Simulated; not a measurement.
# The first electron to leave Mo⁶⁺

Mo⁶⁺ stands in [Kr]. From which sub-shell is an electron easiest to take? Each removal is a run of its own. The parent's configuration is the lowest that an earlier search found at this level.

Method: Dirac Kohn-Sham, PBE, spin-unpolarised, spherical densities, finite nucleus. Code: a radial shooting solver on a logarithmic mesh, Libxc functionals.

4 further runs of the same task are left out: 4 set aside as unsound or not needed.

### Step 1. The system

* element: molybdenum (Z = 42)
* charge: +6
* electrons: 36
* configuration: [Kr]
* nuclear rms radius: 4.4091 fm

A shell typed twice in an input gives the lower j, then the higher j.

### Step 2. The parent, Mo⁶⁺

The parent was computed earlier with the same settings: E = -4041.408635 hartree. Its outer levels (eV):

| level | occupation | energy (eV) |
| --- | --- | --- |
| 3s1/2 | 2 | -561.82 |
| 3p1/2 | 2 | -476.62 |
| 3p3/2 | 4 | -459.02 |
| 3d3/2 | 4 | -308.58 |
| 3d5/2 | 6 | -305.24 |
| 4s1/2 | 2 | -144.64 |
| 4p1/2 | 2 | -119.11 |
| 4p3/2 | 4 | -116.22 |

### Step 3. Remove 4p3/2: [Ar] 3d10 4s2 4p(1/2: 2, 3/2: 3)

Settings of this run:

```text
Z 42
configuration [Ar] 3d10 4s2 4p2 4p3
relativity Dirac
functional pbe,pbe
spin unpolarised
j_filling energy
nucleus finite rms 4.4091 fm
c 137.035999084
```

### Step 4. Remove 4p1/2: [Ar] 3d10 4s2 4p(1/2: 1, 3/2: 4)

Input: that of step 3 with these lines changed.

```diff
@@ -1,3 +1,3 @@
 Z 42
-configuration [Ar] 3d10 4s2 4p2 4p3
+configuration [Ar] 3d10 4s2 4p1 4p4
 relativity Dirac
```

### Step 5. Remove 4s1/2: [Ar] 3d10 4s1 4p6

Input: that of step 4 with these lines changed.

```diff
@@ -1,3 +1,3 @@
 Z 42
-configuration [Ar] 3d10 4s2 4p1 4p4
+configuration [Ar] 3d10 4s1 4p6
 relativity Dirac
```

### Step 6. Remove 3d5/2: [Ar] 3d(3/2: 4, 5/2: 5) 4s2 4p6

Input: that of step 5 with these lines changed.

```diff
@@ -1,3 +1,3 @@
 Z 42
-configuration [Ar] 3d10 4s1 4p6
+configuration [Ar] 3d4 3d5 4s2 4p6
 relativity Dirac
```

Q: Predict the outcome of this session. Wanted: for each run, case; final configuration; Δ-SCF; −ε of the level emptied.

**Answer**, as computed:

```csv
case,final configuration,Δ-SCF (eV),−ε of the level emptied (eV)
remove 4p3/2,"[Ar] 3d10 4s2 4p(1/2: 2, 3/2: 3)",125.62,116.22
remove 4p1/2,"[Ar] 3d10 4s2 4p(1/2: 1, 3/2: 4)",128.68,119.11
remove 4s1/2,[Ar] 3d10 4s1 4p6,154.74,144.64
remove 3d5/2,"[Ar] 3d(3/2: 4, 5/2: 5) 4s2 4p6",326.69,305.24
```

Removal from 4p3/2 costs least (125.62 eV), ahead of 4p1/2 (128.68 eV). 4p3/2 is also the highest occupied level of the parent. NIST lists 125.64 eV (semi-empirical), between the same two configurations. Spin polarisation and multiplet splitting are left out, so open shells lie too high by an amount that depends on their filling.

**Sources of the measured values.**

NIST reports: ionisation energy of Mo⁷⁺ 143.6 ± 1 eV.

Time and hardware: 5 timed runs behind this needed 0.13 s of wall time each, on one thread (processor not recorded).
